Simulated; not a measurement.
# An interface of Pd on Pt, part 3 of 3

The task, for Pt: relax bulk Pd, strain Pd to the base's plane, then build the interface, and read its line-up and energy.

DFT r2SCAN, scalar-relativistic, plane waves, PAW. The steps go on from the part before.

### 9 The interface relaxed

The COD entry's cell or inner coordinates are ideal or old and differ from later refinements, so a difference from it is no clean test against experiment.

Contents of input.yaml:

```yaml
crystal:
  lattice:
    - [2.7861568204, 0.0, 0.0]
    - [-1.3930784102, 2.4128825854, 0.0]
    - [11.1446272816, 6.434353561, 18.0390978518]
  atoms:
    - { symbol: Pt, position: [0.5188396141, 0.259419807, 0.0277175724] }
    - { symbol: Pt, position: [0.5129264473, 0.2564632237, 0.1538262911] }
    - { symbol: Pt, position: [0.5070132806, 0.2535066403, 0.2799350099] }
    - { symbol: Pt, position: [0.5011001138, 0.2505500569, 0.4060437287] }
    - { symbol: Pd, position: [0.5011001138, 0.2505500569, 0.5310437287] }
    - { symbol: Pd, position: [0.5070132806, 0.2535066403, 0.6549350099] }
    - { symbol: Pd, position: [0.5129264473, 0.2564632237, 0.7788262911] }
    - { symbol: Pd, position: [0.5188396141, 0.259419807, 0.9027175724] }
basis:
  ecutwfc: 500
kpoints:
  mp_grid: { grid: [15, 15, 2] }
hamiltonian:
  xc: r2scan
scf:
  occupations: { method: gaussian, width: 0.1 }
output:
  forces: true
  stress: true
  eigenvalues: true
  populations: true
  write_density: true
  write_potential: true
  elf: true
  volumetric_format: npy
relax:
  adjacent_minimum: "off"
  f_tol: 0.02
  max_steps: 70
  cell: { fix: [a, b, gamma], stress_tol: 0.15 }
```

Command:

```
dft run input.yaml --threads 2 --pin off --max-ram 6144MiB --backend cpu --events-out ev --progress --plain --runs-dir out
```

What it wrote:

```text
Warning: crystal.symmetry: narrowed to the stabiliser of the k-point mesh — unitary ops 12 → 4; excluded 8 operations that carry a point of the 15×15×2 mesh (shift [0, 0, 0]) off the mesh (the run samples exactly the mesh kpoints.mp_grid names, as under crystal.symmetry.detect: false, and its converged state has the mesh's symmetry, not the crystal's; ε∞, the Born charges and the force constants of a linear response (`dielectric:` by the response, `phonons.method: dfpt`) are averaged over those of the crystal's operations that the state keeps within a tolerance, where `mesh_tensors`, `unaveraged_element` or `gamma_mean_max_change_ev_ang2` stands beside them; a row that `dielectric.field_direction` solves alone is averaged likewise, with nothing beside; a Γ-centred mesh of equal divisions is mapped onto itself by every operation and keeps the whole group, as does a half-shifted one under kpoints.further_shifts: images)
Warning: RAYON_NUM_THREADS=2 ignored (pool sized by the plan → 2); use --threads N
Engine: dft, x86_64-unknown-linux-gnu
Pseudopotentials: kind: paw
Pseudopotential: Pt, paw, valence charge 18, recommended cutoff 500 eV (meta_gga), Pt.paw
Pseudopotential: Pd, paw, valence charge 18, recommended cutoff 500 eV (meta_gga), Pd.paw
Functional definition: r2SCAN
  parameter k0 = 0.174
  parameter k1 = 0.065
  parameter a1 = 4.9479
  exchange = r2scan_x(k0 = k0, k1 = k1, a1 = a1)
  correlation = r2scan_c
Crystal: 8 atoms, lattice volume = 121.271 Å³
Basis set: ecut = 500 eV, 3059 PW (Γ), exchange–correlation on 96×96×648 points (64 copies of the dense FFT grid, shifted against one another)
Bands: 87, of which v1, the nominal top of the filled ones, is band 72 counted from 1 (71 counted from 0)
Symmetry: 4 space group operations
k-points: 128 of 450
Non-local potential: Pt, projectors of the file, l = 0: 3, l = 1: 2, l = 2: 2, l = 3: 1
Non-local potential: Pd, projectors of the file, l = 0: 2, l = 1: 2, l = 2: 2, l = 3: 1
PAW form: soft (Blöchl's): semilocal exchange-correlation on the pseudo side does not see the compensation charge
PAW frozen core: Pt, regenerated for the run's functional (the file was generated under x = pbe(κ = 0.804, μ = 0.2195149727645171), c = pbe(β = 0.06672455060314922))
PAW frozen core: Pd, regenerated for the run's functional (the file was generated under x = pbe(κ = 0.804, μ = 0.2195149727645171), c = pbe(β = 0.06672455060314922))
PAW one-centre angular grid: Pt, 590 points (default); XC on 160 Gauss nodes
PAW one-centre angular grid: Pd, 590 points (default); XC on 160 Gauss nodes
Initial density: superposition of atomic densities (neutral atoms: chi_scale 0, normalization atom), corrected by the library's trained network
Initial wavefunctions: pseudopotential atomic-orbital guess
Functional: x = r2scan, c = r2scan; τ floored in thin density (d = 2e-4 eV/Å³)
SCF iter   1: F=—  HF=-78090.166224 eV  |F-HF|=—  |Δ(HF+E_count)|=         —  Δρ=1.78e-2  dr2=3.05e-1  dr2_τ=8.20e-2  ethr=1.77e-3  ⟨swp⟩=5.8  Hψ=40204  notcnv=0  defer=150
preconditioner: auto → Kerker (q_TF=auto, 2.808 Å⁻¹)  [metal: Δε(μ)=0.001 eV  Ē_g=9.376 eV  σ=0.100 eV  W_gap=0.01  n_scr=52 (ndim 8)  ℏωp=30.2 eV  f_vac=0.000  D(μ)=15.00/eV (n_scr^D=218)]
SCF iter   2: F=—  HF=-78090.208348 eV  |F-HF|=—  |Δ(HF+E_count)|=   4.21e-2  Δρ=1.03e-2  dr2=4.78e-1  dr2_τ=1.15e-2  ethr=2.12e-4  ⟨swp⟩=2.1  Hψ=16672  notcnv=0  defer=506
SCF iter   3: F=—  HF=-78090.221258 eV  |F-HF|=—  |Δ(HF+E_count)|=   1.29e-2  Δρ=1.18e-2  dr2=1.80e0  dr2_τ=2.31e-2  ethr=2.12e-4  ⟨swp⟩=1.0  Hψ=10215  notcnv=0  defer=506  recentre
SCF iter   4: F=—  HF=-78090.210570 eV  |F-HF|=—  |Δ(HF+E_count)|=   1.07e-2  Δρ=3.52e-3  dr2=5.17e-2  dr2_τ=1.02e-3  ethr=2.12e-4  ⟨swp⟩=1.0  Hψ=10215  notcnv=0  defer=506
SCF iter   5: F=—  HF=-78090.211285 eV  |F-HF|=—  |Δ(HF+E_count)|=   7.15e-4  Δρ=2.31e-3  dr2=1.95e-2  dr2_τ=9.20e-4  ethr=3.59e-5  ⟨swp⟩=1.0  Hψ=10265  notcnv=0  defer=523
SCF iter   6: F=—  HF=-78090.211238 eV  |F-HF|=—  |Δ(HF+E_count)|=   4.65e-5  Δρ=1.05e-3  dr2=1.37e-2  dr2_τ=1.41e-4  ethr=1.36e-5  ⟨swp⟩=1.0  Hψ=10215  notcnv=0  defer=523
SCF iter   7: F=—  HF=-78090.211443 eV  |F-HF|=—  |Δ(HF+E_count)|=   2.05e-4  Δρ=4.02e-4  dr2=1.50e-3  dr2_τ=2.17e-5  ethr=9.48e-6  ⟨swp⟩=1.0  Hψ=10215  notcnv=0  defer=523
SCF iter   8: F=—  HF=-78090.211544 eV  |F-HF|=—  |Δ(HF+E_count)|=   1.01e-4  Δρ=3.11e-4  dr2=6.74e-4  dr2_τ=8.73e-6  ethr=1.04e-6  ⟨swp⟩=1.0  Hψ=10215  notcnv=0  defer=523
SCF iter   9: F=—  HF=-78090.211554 eV  |F-HF|=—  |Δ(HF+E_count)|=   9.28e-6  Δρ=1.77e-4  dr2=2.07e-4  dr2_τ=9.13e-7  ethr=4.68e-7  ⟨swp⟩=1.0  Hψ=10215  notcnv=0  defer=523
SCF iter  10: F=—  HF=-78090.211553 eV  |F-HF|=—  |Δ(HF+E_count)|=   4.61e-7  Δρ=4.77e-5  dr2=4.87e-5  dr2_τ=5.62e-7  ethr=1.43e-7  ⟨swp⟩=1.0  Hψ=10215  notcnv=0  defer=523
SCF iter  11: F=—  HF=-78090.211770 eV  |F-HF|=—  |Δ(HF+E_count)|=   2.17e-4  Δρ=2.46e-5  dr2=1.49e-5  dr2_τ=1.64e-8  ethr=3.38e-8  ⟨swp⟩=1.0  Hψ=10403  notcnv=0  defer=647
SCF iter  12: F=—  HF=-78090.211770 eV  |F-HF|=—  |Δ(HF+E_count)|=   4.74e-8  Δρ=7.02e-6  dr2=1.14e-6  dr2_τ=1.52e-9  ethr=1.03e-8  ⟨swp⟩=1.0  Hψ=10215  notcnv=0  defer=647
SCF iter  13: F=-78090.211770 eV  HF=-78090.211770 eV  |F-HF|=5.49e-9  |Δ(HF+E_count)|=   5.66e-9  Δρ=1.12e-6  dr2=7.89e-9  dr2_τ=1.22e-10  ethr=6.94e-11  ⟨swp⟩=11.1  Hψ=71950  notcnv=0
SCF 1 converged in 13 iterations: F = -78090.211770 eV  dr2 = 7.89e-9
relax step   1: F+E_penalty+E_count = -78090.21177020 eV  Δ(F+E_penalty+E_count) = +0.000e0 eV  max|allowed force component| = 6.896e-2 eV/Å  Δτ_max = 0.0000 Å  P = -0.824 GPa  Ω = 121.271 Å³  fix = [a, b, gamma]  reactions: a -1.585, b -1.082 GPa; gamma +0.291 GPa/rad  (13 SCF iters, dr2 threshold 1.00e-7 eV, accepted)
[... 17 lines left out ...]
relax step   2: F+E_penalty+E_count = -78090.21159689 eV  Δ(F+E_penalty+E_count) = +1.733e-4 eV  max|allowed force component| = 8.546e-2 eV/Å  Δτ_max = 0.0091 Å  P = -1.086 GPa  Ω = 121.396 Å³  energy of the carried Pulay correction = -1.373e-4 eV  fix = [a, b, gamma]  (10 SCF iters, dr2 threshold 2.97e-7 eV, rejected (line search))
[... 16 lines left out ...]
relax step   3: F+E_penalty+E_count = -78090.21227095 eV  Δ(F+E_penalty+E_count) = -5.008e-4 eV  max|allowed force component| = 1.341e-3 eV/Å  Δτ_max = 0.0044 Å  P = -0.978 GPa  Ω = 121.346 Å³  energy of the carried Pulay correction = -8.235e-5 eV  fix = [a, b, gamma]  reactions: a -1.749, b -1.181 GPa; gamma +0.328 GPa/rad  (12 SCF iters, accepted)
[... 9 lines left out ...]
relax step   4: F+E_penalty+E_count = -78090.21236715 eV  Δ(F+E_penalty+E_count) = -9.619e-5 eV  max|allowed force component| = 1.339e-3 eV/Å  Δτ_max = 0.0000 Å  P = -0.978 GPa  Ω = 121.346 Å³  fix = [a, b, gamma]  reactions: a -1.750, b -1.182 GPa; gamma +0.328 GPa/rad  stress off target by 2.54e-2 GPa on what of the cell is left free  SCF on the basis re-selected at this cell (its energy is not comparable with the rows above)  (5 SCF iters)
basis re-selected at this cell: Δ(F+E_penalty+E_count) = -9.619e-5 eV, ΔP = +0.000 GPa vs the last step (what re-selecting the basis moved, of the pressure what is left beyond the Pulay correction that the steps carried, after the strain that the cell walked since its last selection, with what the two solves' SCF thresholds leave and, on support functions, any second-order correction that the steps lacked; it is no measure of the basis error at this ecutwfc). This SCF's stress stands 2.54e-2 GPa from its target on what of the cell is left free (relax.cell.stress_tol is 1.50e-1 GPa) and its largest allowed force component is 1.34e-3 eV/Å (relax.f_tol is 2.00e-2 eV/Å): within both
SCF converged after 5 iterations
Free energy (F): -78090.212367 eV
Harris-Foulkes:  -78090.212367 eV  (|F-HF|=1.31e-10)
Internal energy: -78090.137521 eV  (E = F + TS)
E sigma→0 (E₀):  -78090.174944 eV
Entropy (-TS):   -0.074846 eV (-9.356 meV/atom)
Fermi energy:    20.910243 eV
--- Per-component energies (eV) ---
  E_band       = -1261.700077
  E_kinetic    = 4611.702729
  E_local      = -13079.542134  (includes V_loc(G=0)·N_el)
  E_nonlocal   = 1679.258779
  E_hartree    = 5116.796349
  E_xc         = -1641.391380
  E_vxc        = -2279.553998  (∫ρ·V_xc dr)
  E_paw        = -53007.958719  (= ΣΔE_a)
  E_vpaw       = -2581.720570  (= ΣTr[D̂ρ^β])
  E_aug_tail   = 0.001018  (compensation charges beyond the density's cutoff)
  E_vtau       = 154.561352  (kinetic-family band-sum trace: ∫τ·v_τ [+ j·A + Jᵃ·Aᵃ] dr)
  E_ewald      = -21766.269839
  E_core_change = -2.734324  (= ΣΔE_core)
  E_smearing   = -0.074846  (= −TS)
  E_closure    = 0.000000  (closes the sum)
  Σ components = -78090.212367   (vs F -78090.212367, Δ=0.00e0)
--- Forces (eV/Å), atoms counted from 1 ---
  atom   1  Pt    -0.00047291    -0.00027304     0.00093300
  atom   2  Pt    -0.00023042    -0.00013303    -0.00133936
  atom   3  Pt     0.00023042     0.00013303     0.00133936
  atom   4  Pt     0.00047291     0.00027304    -0.00093300
  atom   5  Pd     0.00043079     0.00024872    -0.00012677
  atom   6  Pd     0.00038493     0.00022224     0.00069156
  atom   7  Pd    -0.00038493    -0.00022224    -0.00069156
  atom   8  Pd    -0.00043079    -0.00024872     0.00012677
  max |Σ_I F_I| component: 2.71e-20 eV/Å
--- Stress (GPa, compression-positive) ---
       -1.460042       0.009941       0.020505
        0.009941      -1.471520       0.011838
        0.020505       0.011839      -0.002305
  P = ⅓ Tr σ = -0.9780 GPa (-9.780 kbar)
--- Band table (eV; the first three rows and the last of 128) ---
  k-point 0: bands = ["-79.5886", "-79.5709", "-79.5061", "-79.5059", "-65.5248", "-65.5240", "-65.4487", "-65.4213", "-33.3912", "-33.2262", "-33.0661", "-33.0399", "-33.0391", "-33.0062", "-33.0059", "-32.9870", "-32.9512", "-32.9505", "-32.9489", "-32.9483", "-30.5833", "-30.5231", "-30.3721", "-30.2442", "-30.2434", "-30.2429", "-30.2421", "-30.2237", "-30.1770", "-30.1760", "-30.1468", "-30.1458", "10.9848", "11.9824", "13.0110", "13.4652", "14.3130", "14.9925", "15.4963", "15.6936", "16.9245", "17.0126", "17.0863", "17.0865", "17.2139", "17.2144", "17.3347", "17.3348", "17.4311", "17.4317", "17.4531", "17.8276", "18.0223", "18.0224", "18.0512", "18.0515", "18.0580", "18.2373", "18.2373", "18.2509", "18.2511", "19.1629", "19.1722", "19.3064", "19.3121", "19.4213", "19.5206", "19.5252", "19.5290", "19.6104", "19.6115", "19.6322", "19.6329", "20.4460", "20.4470", "20.4501", "20.4501", "20.9072", "20.9133", "21.7154", "27.8012", "30.8731", "30.8922", "35.4882", "35.6184", "36.3070", "36.7091"]
[... 3 lines left out ...]
--- Relaxed structure (3 steps of the walk, 2 accepted, 1 SCFs on fresh bases) ---
  F+E_penalty+E_count = -78090.21236715 eV   max|allowed force component| = 1.339e-3 eV/Å   (the final SCF, on the basis selected at the relaxed cell)
  cell:  # Å, volume = 121.3456 Å³
    - [2.7861566528370774, -9.674460975655302e-8, 0.000966298836977896]
    - [-1.3930784102018268, 2.412882585396838, 4.458593391901417e-12]
    - [11.150882733278584, 6.437965147726967, 18.055374924246873]
  atoms:
    - { symbol: Pt, position: [0.5197237019480767, 0.25986185097403836, 0.027480173058537227] }
    - { symbol: Pt, position: [0.512107521044744, 0.25605376052237205, 0.1539332121193239] }
    - { symbol: Pt, position: [0.507832206855255, 0.2539161034276274, 0.2798280889306762] }
    - { symbol: Pt, position: [0.5002160259519224, 0.2501080129759614, 0.40628112799146276] }
    - { symbol: Pd, position: [0.5018483298107626, 0.25092416490538194, 0.5310038450145634] }
    - { symbol: Pd, position: [0.5080998854995595, 0.25404994274977954, 0.6547960682879165] }
    - { symbol: Pd, position: [0.5118398424004376, 0.2559199212002192, 0.7789652327620836] }
    - { symbol: Pd, position: [0.5180913980892328, 0.25904569904461683, 0.902757456035437] }
--- Löwdin populations: 8 sites ---
  site symbol       q [e]
     0     Pt     18.0391
     1     Pt     17.8869
     2     Pt     17.8869
     3     Pt     18.0391
     4     Pd     17.3607
     5     Pd     17.4072
     6     Pd     17.4072
     7     Pd     17.3607
  spilling = 0.018138 (of n_electrons = 144.000000)
```

Run time: 2.8 min. Hardware: 2 threads of Intel Xeon Platinum 8488C (Sapphire Rapids), shared host; peak memory 1.6 GiB.

The steps of the relaxation:

| step | E - E(step 1) (eV/cell) | largest force component (eV/Å) | pressure (GPa) | volume (Å³) |
| --- | --- | --- | --- | --- |
| 1 | 0.0000 | 0.0690 | -0.82 | 121.27 |
| 2 | 0.0002 | 0.0855 | -1.09 | 121.40 |
| 3 | -0.0005 | 0.0013 | -0.98 | 121.35 |
| 4 | -0.0006 | 0.0013 | -0.98 | 121.35 |

Step 1 is the start. Step 4 repeats the geometry before it on a plane-wave basis chosen anew for that cell, so its energy need not be comparable with the rows above. Step 2 was tried and not accepted.

|  | before | after | change |
| --- | --- | --- | --- |
| a (Å) | 2.786 | 2.786 | 0.0 % |
| b (Å) | 2.786 | 2.786 | 0.0 % |
| c (Å) | 22.159 | 22.176 | +0.1 % |
| β (°) | 59.81 | 59.79 | 0.0 % |
| volume (Å³/atom) | 15.16 | 15.17 | +0.1 % |
| shortest distance (Å) | 2.754 | 2.753 | 0.0 % |
| space group (0.01 Å) | R-3m | R-3m | same |

Plane-averaged electrostatic potential energy of an electron across the stack, counted from the Fermi level:

(z (Å), V (eV)): (0.00, -13.97), (0.45, -23.57), (0.67, -22.37), (1.11, -9.89), (1.56, -0.27), (1.78, -0.76), (2.23, -12.30), (2.45, -19.21), (2.90, -23.11), (3.34, -11.83), (3.57, -4.65), (4.01, -0.48), (4.46, -10.79), (4.68, -18.01), (5.13, -23.49), (5.35, -19.96), (5.79, -5.89), (6.24, -0.16), (6.46, -2.57), (6.91, -16.34), (7.35, -23.67), (7.58, -21.06), (8.02, -7.37), (8.47, 0.33), (8.69, -0.86), (9.14, -10.85), (9.36, -15.68), (9.81, -15.75), (10.25, -5.31), (10.47, -0.71), (10.92, -0.51), (11.36, -10.57), (11.59, -15.49), (12.03, -15.79), (12.48, -5.39), (12.70, -0.74), (13.15, -0.33), (13.37, -4.65), (13.82, -15.26), (14.26, -16.00), (14.48, -11.30), (14.93, -0.95), (15.38, -0.31), (15.60, -4.57), (16.04, -15.21), (16.27, -17.73), (16.71, -11.58), (17.16, -1.29), (17.38, 0.35), (17.83, -6.41)

Site by site:

```tsv
atom	Löwdin electrons
Pt1	18.04
Pt2	17.89
Pt3	17.89
Pt4	18.04
Pd5	17.36
Pd6	17.41
Pd7	17.41
Pd8	17.36
```

The Löwdin counts miss 2.61 of the 144 electrons, which the atomic orbitals do not span, so they are no charges.

The maps below are laid out on this run's own conventional cell (a, b, c = 2.786, 2.786, 54.151 Å).

Density in a lattice plane of the grid's cell (edges 2.79 and 54.15 Å, at 0.000 of the third edge), which holds Pt and Pd.

Values in e/Å³, 12 rows by 6 columns:
```
0.15 0.22 0.51 0.81 0.51 0.22
6.80 3.28 0.52 0.22 0.52 3.25
0.24 0.31 0.61 0.95 0.61 0.31
0.20 0.30 0.66 1.04 0.66 0.30
7.58 3.76 0.56 0.22 0.56 3.79
0.21 0.25 0.47 0.73 0.48 0.25
0.19 0.28 0.61 0.94 0.62 0.28
6.93 3.93 0.72 0.29 0.73 3.94
0.19 0.25 0.51 0.81 0.51 0.25
0.15 0.22 0.48 0.75 0.48 0.22
6.22 3.48 0.67 0.28 0.67 3.46
0.24 0.32 0.66 1.06 0.66 0.32
```
Columns run along the first of these edges and rows up along the second, over one cell in 6 and 12 even steps from the bottom left corner. Atoms in the plane (fractional): Pt at (1.00, 0.34), Pt at (1.00, 0.72), Pt at (0.00, 0.09), Pt at (0.00, 0.47), Pd at (0.00, 0.84), Pd at (0.00, 0.22), Pd at (1.00, 0.59), Pd at (1.00, 0.97).

ELF in the same plane.

Ten even steps from '0' (0.12) to '9' (0.66):
```
321112
001110
573137
224542
223432
332123
001110
572137
113531
211311
322122
002220
983238
113531
112321
221112
012221
993239
224542
223532
```
Columns run along the first of these edges and rows up along the second, over one cell in 6 and 20 even steps from the bottom left corner. Atoms in the plane (fractional): Pt at (1.00, 0.34), Pt at (1.00, 0.72), Pt at (0.00, 0.09), Pt at (0.00, 0.47), Pd at (0.00, 0.84), Pd at (0.00, 0.22), Pd at (1.00, 0.59), Pd at (1.00, 0.97).

Both are smooth fields of the valence electrons: close to the nuclei they are not physical.

### 10 Variant: ecutwfc 33.1 Ry

Contents of input.yaml:

```yaml
crystal:
  lattice:
    - [2.7861566528, -9.67e-08, 0.0009662988]
    - [-1.3930784102, 2.4128825854, 0.0]
    - [11.1508827333, 6.4379651477, 18.0553749242]
  atoms:
    - { symbol: Pt, position: [0.5197237019, 0.259861851, 0.0274801731] }
    - { symbol: Pt, position: [0.512107521, 0.2560537605, 0.1539332121] }
    - { symbol: Pt, position: [0.5078322069, 0.2539161034, 0.2798280889] }
    - { symbol: Pt, position: [0.500216026, 0.250108013, 0.406281128] }
    - { symbol: Pd, position: [0.5018483298, 0.2509241649, 0.531003845] }
    - { symbol: Pd, position: [0.5080998855, 0.2540499427, 0.6547960683] }
    - { symbol: Pd, position: [0.5118398424, 0.2559199212, 0.7789652328] }
    - { symbol: Pd, position: [0.5180913981, 0.259045699, 0.902757456] }
basis:
  ecutwfc: "33.1 Ry"
kpoints:
  mp_grid: { grid: [15, 15, 2] }
hamiltonian:
  xc: r2scan
scf:
  occupations: { method: gaussian, width: 0.1 }
output:
  forces: true
  eigenvalues: true
  stress: true
```

Command:

```
dft run input.yaml --threads 2 --pin off --max-ram 6144MiB --backend cpu --events-out ev --progress --plain --runs-dir out
```

What it wrote, cut to the lines that bear on the results:

```text
Warning: basis.ecutwfc = 450.3484423711014 eV is below the records' recommended 500 eV, and the density's cutoff is lower with it unless basis.ecutrho_ratio is high enough to keep the records' density cutoff: compare with a run at a higher cutoff
Warning: RAYON_NUM_THREADS=2 ignored (pool sized by the plan → 2); use --threads N
[...]
[... 4 set-up lines as earlier in the session ...]
[...]
  atom   2  Pt    -0.00022985    -0.00013270    -0.00141260
  atom   3  Pt     0.00022985     0.00013270     0.00141260
  atom   4  Pt     0.00047586     0.00027474    -0.00077344
  atom   5  Pd     0.00042583     0.00024585    -0.00037462
  atom   6  Pd     0.00038027     0.00021955     0.00062941
  atom   7  Pd    -0.00038027    -0.00021955    -0.00062941
  atom   8  Pd    -0.00042583    -0.00024585     0.00037462
[...]
--- Stress (GPa, compression-positive) ---
       -1.469203       0.009876       0.020645
        0.009876      -1.480606       0.011919
        0.020645       0.011919      -0.013200
  P = ⅓ Tr σ = -0.9877 GPa (-9.877 kbar)
--- Band table (eV; the first three rows and the last of 128) ---
[...]
```

Run time: 39 s. Hardware: 2 threads of Intel Xeon Platinum 8488C (Sapphire Rapids), shared host; peak memory 1.4 GiB.

```tsv
run	ending	energy change	pressure (GPa)	gap (eV)	force (eV/Å)	cycles	time
step 9	converged	0	-1.0	0.00	0.00	-	2.8 min
variant	converged	+3.2 meV/atom	-1.0	0.00	0.00	13	39 s
```

Changing the cutoff moves the energy by +3.2 meV/atom. The lower cutoff gives the higher energy: the smaller basis describes the state less well. The log warns that the cutoff is under what these potentials recommend, so the shift is basis error. The variant is not converged in its settings.

The plane's vectors are held, so a pressure remains.

### 11 Line-up and energies

```tsv
quantity	value
distance across the interface (one of the two)	2.25 Å
slope of the mean potential in base and film	0.000, 0.000 eV/Å
excess energy, both interfaces	-0.16 J/m²
```

### 12 Outcome

The summary covers parts 1 to 3.

| quantity | value |
| --- | --- |
| strain of the film in the plane (xx, yy) | +0.8 %, +0.8 % |
| strain energy of the film | 1 meV/atom |
| excess energy, both interfaces | -0.16 J/m² |

In words: The cell lies 0.16 J/m² under the two bulk references, so the contact is favourable. The runs treat Pt without spin-orbit coupling. A measured lattice constant a of Pd is 3.8902 Å (293.15 K; quoted in “Dislocation healing during hydrogen absorption and desorption in palladium”, 2022, arxiv:2204.14071); the calculated 3.907 Å misses it by +0.4 %. That is the cell relaxed with r2SCAN. The calculation is for a static lattice.
